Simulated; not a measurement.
# Mg: relaxation and set-up runs, part 2 of 2

Aim: relax Mg, then run the references that a scan would need.

DFT PBE+D3(BJ), scalar-relativistic, plane waves, PAW. Earlier steps stand in the parts before.

**5. Variant: occupations.width 0.3**

The input, input.yaml:

```yaml
crystal:
  lattice:
    - [3.1507531231, 0.0, 0.0]
    - [-1.5753765615, 2.7286322457, 0.0]
    - [0.0, 0.0, 21.5730450672]
  atoms:
    - { symbol: Mg, position: [0.6666666667, 0.3333333333, 0.3244789958] }
    - { symbol: Mg, position: [0.3333333333, 0.6666666667, 0.4414929986] }
    - { symbol: Mg, position: [0.6666666667, 0.3333333333, 0.5571506435] }
    - { symbol: Mg, position: [0.3333333333, 0.6666666667, 0.677159994] }
basis:
  ecutwfc: 420
kpoints:
  mp_grid: { grid: [9, 9, 1] }
hamiltonian:
  xc: pbe
  dispersion: d3bj
scf:
  occupations: { method: gaussian, width: 0.3 }
output:
  forces: true
  eigenvalues: true
efield:
  axis: 3
  dipole_correction: true
  ramp_width: 0.04
```

Command:

```console
$ dft run input.yaml --threads 4 --pin off --max-ram 12288MiB --backend cpu --events-out ev --progress --plain --runs-dir out
```

The program printed, shortened:

```text
Warning: RAYON_NUM_THREADS=4 ignored (pool sized by the plan → 4); use --threads N
[...]
Pseudopotentials: kind: paw
Pseudopotential: Mg, paw, valence charge 10, recommended cutoff 420 eV (normal), Mg.paw
Functional definition: PBE
[...]
Crystal: 4 atoms, lattice volume = 185.469 Å³
Basis set: ecut = 420 eV, 3613 PW (Γ), exchange–correlation on 48×48×300 points (8 copies of the dense FFT grid, shifted against one another)
Bands: 24, of which v1, the nominal top of the filled ones, is band 20 counted from 1 (19 counted from 0)
Symmetry: 6 space group operations
Space group: P3m1 (ITA 156), of the structure as read, at distance tolerance 5.7e-5 Å
k-points: 12 of 81 (time reversal used)
[...]
SCF iter   1: F=—  HF=-7695.532840 eV  |F-HF|=—  |Δ(HF+E_count)|=         —  Δρ=9.59e-4  dr2=2.08e-2  ethr=1.77e-3  p=0.000 e·Å  D=2.55e-4 V/Å  ΔV_dip=-0.01 eV  dr2_dipole=6.28e-4  V_vac-E_F(+/−)=3.88/3.88 eV  ⟨swp⟩=7.0  Hψ=1396  notcnv=0
[...]
SCF iter   6: F=-7695.531741 eV  HF=-7695.531741 eV  |F-HF|=2.26e-9  |Δ(HF+E_count)|=   6.71e-9  Δρ=9.20e-7  dr2=4.23e-9  ethr=2.35e-10  p=0.000 e·Å  D=3.97e-4 V/Å  ΔV_dip=-0.01 eV  dr2_dipole=5.97e-11  V_vac-E_F(+/−)=3.80/3.80 eV  ⟨swp⟩=5.3  Hψ=1258  notcnv=0
[...]
SCF converged after 6 iterations
Free energy (F): -7695.531741 eV
[...]
E sigma→0 (E₀):  -7695.480261 eV
Entropy (-TS):   -0.102961 eV (-25.740 meV/atom)
Fermi energy:    0.911674 eV
Dipole field:    D = 0.000386 V/Å  (p = 0.000396 e·Å, saw-weighted, corrected)
Work function:   Φ+ = 3.7956 eV   Φ− = 3.8040 eV
Levels:          The Fermi level and band energies are counted from a zero that moves with the ramp; work functions are not
[...]
--- Forces (eV/Å), atoms counted from 1 ---
  atom   1  Mg     0.00000000    -0.00000000    -0.12946378
  atom   2  Mg    -0.00000000     0.00000000     0.05488243
  atom   3  Mg     0.00000000    -0.00000000     0.03870943
  atom   4  Mg    -0.00000000     0.00000000     0.03587213
[...]
--- Band table (eV; the first three rows and the last of 12) ---
[... band rows left out ...]
[...]
```

Run time: 1.7 s. Hardware: 4 threads of Arm Neoverse N1, shared host; peak memory 0.4 GiB.

| run | ending | energy change | gap (eV) | force (eV/Å) | cycles | time |
| --- | --- | --- | --- | --- | --- | --- |
| step 4 | converged | 0 | 0.00 | 0.11 | - | 5.6 s |
| variant | converged | -1.0 meV/atom (σ→0) | 0.00 | 0.13 | 6 | 1.7 s |

Changing the smearing moves the energy by -1.0 meV/atom (σ→0 values).

**6. The clean substrate in the cell of the map**

The input, input.yaml:

```yaml
crystal:
  lattice:
    - [6.3015062462, 0.0, 0.0]
    - [-3.1507531231, 5.4572644913, 0.0]
    - [0.0, 0.0, 26.3084030691]
  atoms:
    - { symbol: Mg, position: [0.3333333333, 0.1666666667, 0.1520426759] }
    - { symbol: Mg, position: [0.3333333333, 0.6666666667, 0.1520426759] }
    - { symbol: Mg, position: [0.8333333333, 0.1666666667, 0.1520426759] }
    - { symbol: Mg, position: [0.8333333333, 0.6666666667, 0.1520426759] }
    - { symbol: Mg, position: [0.1666666667, 0.3333333333, 0.2479948456] }
    - { symbol: Mg, position: [0.1666666667, 0.8333333333, 0.2479948456] }
    - { symbol: Mg, position: [0.6666666667, 0.3333333333, 0.2479948456] }
    - { symbol: Mg, position: [0.6666666667, 0.8333333333, 0.2479948456] }
    - { symbol: Mg, position: [0.3333333333, 0.1666666667, 0.3428347938] }
    - { symbol: Mg, position: [0.3333333333, 0.6666666667, 0.3428347938] }
    - { symbol: Mg, position: [0.8333333333, 0.1666666667, 0.3428347938] }
    - { symbol: Mg, position: [0.8333333333, 0.6666666667, 0.3428347938] }
    - { symbol: Mg, position: [0.1666666667, 0.3333333333, 0.4412431662] }
    - { symbol: Mg, position: [0.1666666667, 0.8333333333, 0.4412431662] }
    - { symbol: Mg, position: [0.6666666667, 0.3333333333, 0.4412431662] }
    - { symbol: Mg, position: [0.6666666667, 0.8333333333, 0.4412431662] }
basis:
  ecutwfc: 420
kpoints:
  mp_grid: { grid: [6, 6, 1] }
hamiltonian:
  xc: pbe
  dispersion: d3bj
scf:
  occupations: { method: gaussian, width: 0.1 }
output:
  forces: true
  eigenvalues: true
efield:
  axis: 3
  dipole_correction: true
  ramp_width: 0.04
```

Command:

```console
$ dft run input.yaml --threads 4 --pin off --max-ram 12288MiB --backend cpu --events-out ev --progress --plain --runs-dir out
```

The program printed, shortened:

```text
Warning: RAYON_NUM_THREADS=4 ignored (pool sized by the plan → 4); use --threads N
[...]
Pseudopotentials: kind: paw
Pseudopotential: Mg, paw, valence charge 10, recommended cutoff 420 eV (normal), Mg.paw
Functional definition: PBE
[...]
Crystal: 16 atoms, lattice volume = 904.719 Å³
Basis set: ecut = 420 eV, 17715 PW (Γ), exchange–correlation on 90×90×360 points (8 copies of the dense FFT grid, shifted against one another)
Bands: 96, of which v1, the nominal top of the filled ones, is band 80 counted from 1 (79 counted from 0)
Symmetry: 24 space group operations
Space group: P3m1 (ITA 156), of the structure as read, at distance tolerance 9.7e-5 Å
k-points: 7 of 36 (time reversal used)
[...]
SCF converged after 6 iterations
Free energy (F): -30782.043873 eV
[...]
E sigma→0 (E₀):  -30782.020313 eV
Entropy (-TS):   -0.047121 eV (-2.945 meV/atom)
Fermi energy:    0.022859 eV
Dipole field:    D = 0.000429 V/Å  (p = 0.002143 e·Å, saw-weighted, corrected)
Work function:   Φ+ = 3.8592 eV   Φ− = 3.8705 eV
Levels:          The Fermi level and band energies are counted from a zero that moves with the ramp; work functions are not
[...]
--- Forces (eV/Å), atoms counted from 1 ---
  atom   1  Mg     0.00000000     0.00000000    -0.16818738
  atom   2  Mg    -0.00000000     0.00000000    -0.16818738
  atom   3  Mg     0.00000000     0.00000000    -0.16818738
  atom   4  Mg    -0.00000000     0.00000000    -0.16818738
  atom   5  Mg    -0.00000000    -0.00000000     0.02035120
  atom   6  Mg    -0.00000000    -0.00000000     0.02035120
  atom   7  Mg     0.00000000    -0.00000000     0.02035120
  atom   8  Mg     0.00000000    -0.00000000     0.02035120
[...]
--- Band table (eV; the first three rows and the last of 7) ---
[...]
```

Run time: 18 s. Hardware: 4 threads of Arm Neoverse N1, shared host; peak memory 1.8 GiB.

This gives work function 3.86 eV.

**7. What came out**

This closing draws on all 2 parts. Changes of volume or cell count from the first structure of part 1.

| quantity | value |
| --- | --- |
| relaxed cell | a = 3.151 Å, b = 3.151 Å, c = 5.049 Å, α = 90.00°, β = 90.00°, γ = 120.00° |
| space group (0.01 Å) | P6_3/mmc (No. 194) |
| volume | 21.70 Å³/atom |
| gap on the mesh | none (metal) |
| step 5, run with occupations.width 0.3 (against step 4) | -1.0 meV/atom |

What this shows: The cell shrank by 6.6 % in volume on relaxing. That is more than thermal expansion of the reported cell explains. A measured lattice constant a of Mg is 3.209 Å (300 K; powder; quoted in “Thermoelastic equation of state and melting of Mg metal at high pressure and high temperature”, 2019, arxiv:1909.00645); the calculated 3.151 Å misses it by -1.8 %. Measured lattice constant c of Mg: 5.211 Å (300 K; powder; quoted in “Thermoelastic equation of state and melting of Mg metal at high pressure and high temperature”, 2019, arxiv:1909.00645). This calculation gives 5.049 Å (-3.1 %). 2 values of this kind are on record (5.211 to 5.213 Å); this one was drawn at random, those with a stated uncertainty first. That is the cell relaxed with PBE+D3(BJ), without thermal expansion or zero-point motion.
